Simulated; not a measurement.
# Cl2F2Ga2H2: a spread of methods and bases, part 2 of 2

Gaussian basis; the settings change from run to run. The steps go on from the part before.

## Step 9: r2SCAN50/aug-cc-pVDZ

Set apart from the defaults: atoms shaken by 0.03 Å, density fitting with def2-universal-jkfit, a point charge of -1.00 e beside it, D3(BJ) dispersion.

File in.yaml:

```yaml
crystal:
  periodic: [false, false, false]
  atoms:
    - {symbol: F, position_ang: [2.765432, 0.029897, 0.177475]}
    - {symbol: Ga, position_ang: [1.284603, 0.516077, 0.841492]}
    - {symbol: Cl, position_ang: [-0.082916, -1.342940, 0.974677]}
    - {symbol: Ga, position_ang: [-1.343101, -0.449178, -0.760077]}
    - {symbol: F, position_ang: [-0.873430, -1.364460, -2.166683]}
    - {symbol: Cl, position_ang: [-0.019306, 1.388909, -0.832108]}
    - {symbol: H, position_ang: [1.140601, 1.396954, 2.145630]}
    - {symbol: H, position_ang: [-2.766201, -0.251968, -0.330129]}
basis:
  gaussian: {orbitals: aug-cc-pVDZ, fitting: {mean_field: def2-universal-jkfit}, point_charges: [{charge: -1.00, position_ang: [6.194, 0.119, -0.544]}]}
hamiltonian: {xc: {name: r2SCAN50}, dispersion: d3bj}
```

Run with:

```bash
dft run in.yaml --threads 4 --pin off --events-out ev --progress --plain --max-ram 10444MiB
```

Log:

```text
Warning: the engine holds no damping parameters fitted to this dispersion correction and functional, so the run takes those fitted to r2scan50 beside the three-body term, which d3bj leaves out (hamiltonian.dispersion, under Limitations)
Functional definition: r2SCAN50
  name "r2SCAN50"
  cite "Bursch, Neugebauer, Ehlert & Grimme, J. Chem. Phys. 156, 134105 (2022) doi:10.1063/5.0086040"
  cite "Furness, Kaplan, Ning, Perdew & Sun, J. Phys. Chem. Lett. 11, 8208 (2020) doi:10.1021/acs.jpclett.0c02405"
  cite "Furness, Kaplan, Ning, Perdew & Sun, J. Phys. Chem. Lett. 11, 9248 (2020) doi:10.1021/acs.jpclett.0c03077"
  parent r2scan
  parameter a = 0.5
  parameter k0 = 0.174
  parameter k1 = 0.065
  parameter a1 = 4.9479
  exchange = (1 - a)*r2scan_x(k0 = k0, k1 = k1, a1 = a1) + a*exact_x
  correlation = r2scan_c
978 factors; integrals over basis functions are off by at most 3.6e-1 eV
mean field evaluation 1: about -135260.1338 eV, gradient 4.8e1 eV
mean field evaluation 2: about -135257.8260 eV, gradient 6.4e1 eV
mean field evaluation 4: about -135264.0096 eV, gradient 1.1e0 eV
mean field evaluation 8: about -135264.0117 eV, gradient 1.6e-2 eV
mean field -135264.01171725 eV, -4970.8607453687 hartree, gradient 4.4e-5 eV, S^2 0.000000; 0 other end points of the search recorded, 0 dependent functions left out
reference -135264.01173392 eV, -4970.8607459814 hartree; 58, 58 occupied and 132, 132 virtual orbitals, 978 factors
Total energy: -135264.10720291 eV, -4970.8642544022 hartree
```

It took 9.5 s on 4 threads of Arm Neoverse V1, shared host; peak memory 0.63 GiB.

## Step 10: PBEsol/aug-cc-pVDZ

Options: atoms shaken by 0.15 Å, a grid of angular degree 11, a point charge of 1.00 e beside it, D3(BJ) with three-body dispersion.

File in.yaml:

```yaml
crystal:
  periodic: [false, false, false]
  atoms:
    - {symbol: F, position_ang: [2.766012, -0.055264, -0.143351]}
    - {symbol: Ga, position_ang: [1.138699, 0.807863, 0.933181]}
    - {symbol: Cl, position_ang: [-0.346073, -1.386706, 0.756482]}
    - {symbol: Ga, position_ang: [-1.495949, -0.162291, -0.789162]}
    - {symbol: F, position_ang: [-0.797341, -1.121606, -2.212820]}
    - {symbol: Cl, position_ang: [-0.068409, 1.410903, -1.021984]}
    - {symbol: H, position_ang: [1.522996, 1.409628, 2.541970]}
    - {symbol: H, position_ang: [-2.642493, -0.060555, -0.360423]}
basis:
  gaussian: {orbitals: aug-cc-pVDZ, final_grid: {core_spheres: 5, valence_spheres: 4, degree: 11}, point_charges: [{charge: 1.00, position_ang: [5.407, -0.622, -0.484]}]}
hamiltonian: {xc: {name: PBEsol}, dispersion: d3bjatm}
output: {forces: true}
```

Same command.

Log:

```text
Functional definition: PBEsol
  name "PBEsol"
  cite "Perdew et al., Phys. Rev. Lett. 100, 136406 (2008) doi:10.1103/PhysRevLett.100.136406"
  cite "Perdew, Burke & Ernzerhof, Phys. Rev. Lett. 77, 3865 (1996) doi:10.1103/PhysRevLett.77.3865"
  parent pbesol
  exchange = pbesol_x
  correlation = pbesol_c
2026 factors; their error is unknown
mean field evaluation 1: about -135099.9825 eV, gradient 6.5e1 eV
mean field evaluation 2: about -134816.9956 eV, gradient 3.2e2 eV
mean field evaluation 4: about -135107.0683 eV, gradient 2.0e1 eV
mean field evaluation 8: about -135107.9458 eV, gradient 3.9e-1 eV
mean field evaluation 16: about -135107.9066 eV, gradient 1.5e-3 eV
mean field -135107.90664411 eV, -4965.1239897426 hartree, gradient 9.0e-6 eV, S^2 0.000000; 0 other end points of the search recorded, 0 dependent functions left out
the calculation of the forces begins
reference -135107.90672678 eV, -4965.1239927807 hartree; 58, 58 occupied and 132, 132 virtual orbitals, 2026 factors
Total energy: -135108.01839886 eV, -4965.1280966539 hartree
Atom 0 at     2.766012    -0.055264    -0.143351 Å, force    -1.024894     1.003331     1.233042 eV/Å
Atom 1 at     1.138699     0.807863     0.933181 Å, force     1.174470    -1.899400    -0.229136 eV/Å
Atom 2 at    -0.346073    -1.386706     0.756482 Å, force     1.322065     1.021502     0.953873 eV/Å
Atom 3 at    -1.495949    -0.162291    -0.789162 Å, force     7.632236    -3.744426    -4.586726 eV/Å
Atom 4 at    -0.797341    -1.121606    -2.212820 Å, force    -0.701215     0.932334     0.833436 eV/Å
Atom 5 at    -0.068409     1.410903    -1.021984 Å, force     2.156965     2.011890     0.431992 eV/Å
Atom 6 at     1.522996     1.409628     2.541970 Å, force    -0.518146    -0.512725    -1.892817 eV/Å
Atom 7 at    -2.642493    -0.060555    -0.360423 Å, force    -9.158834     1.053823     3.196832 eV/Å
Dipole moment:    -1.296268     1.045507     0.897044 e Å
```

It took 2.6 s on 4 threads of Arm Neoverse V1, shared host.

Largest force 9.758 eV/Å, dipole 9.09 D.

## Step 11: All runs side by side

| level | charge | multiplicity | geometry | functions | energy (eV) | time |
| --- | --- | --- | --- | --- | --- | --- |
| B3LYP/def2-TZVP | 0 | 1 | relaxed | 244 | -135280.425 | 38 s |
| HSE06/cc-pVTZ | 0 | 1 | relaxed | 242 | -135251.091 | 8.5 s |
| revPBE0/x2c-TZVPPall | 0 | 3 | shaken | 270 | -136372.930 | 27 s |
| PBE/def2-TZVPP | 0 | 1 | shaken, point charge | 270 | -135245.455 | 3.5 s |
| CAM-B3LYP/aug-cc-pVDZ | 1 | 2 | relaxed | 190 | -135267.005 | 69 s |
| CAM-B3LYP/cc-pVTZ-DK | 0 | 1 | relaxed | 242 | -136401.464 | 12 s |
| wPBEh/def2-SVPD | 0 | 1 | relaxed | 192 | -136114.423 | 8.5 s |
| r2SCAN50/aug-cc-pVDZ | 0 | 1 | shaken, point charge | 190 | -135264.107 | 9.5 s |
| PBEsol/aug-cc-pVDZ | 0 | 1 | shaken, point charge | 190 | -135108.018 | 2.6 s |

## Step 12: Summary of results

This closing draws on all 2 parts.

| quantity | value |
| --- | --- |
| runs | 9 |
| quickest | PBEsol/aug-cc-pVDZ, 2.6 s |
| slowest | CAM-B3LYP/aug-cc-pVDZ, 69 s |
| spread of total energies, same state and geometry | 1150.4 eV |
| dipole, same state and geometry | 3.72 to 4.09 D |

What this shows: CAM-B3LYP/aug-cc-pVDZ took 27 times as long as PBEsol/aug-cc-pVDZ. The jobs differ in tasks and options as well as level. The totals spread over 1150 eV; they can't be compared across methods or bases. Some of these runs are scalar-relativistic and others not, which shifts the totals of all-electron atoms past neon by eV; core potentials, where a basis has them, take the core out of the total altogether. At the PBE0-D4/def2-TZVP geometry and in the same state, runs without warnings or point charges leave forces up to 0.50 eV/Å (wPBEh/def2-SVPD). At that geometry and state the dipole changes by 10 % between the lowest and highest value.
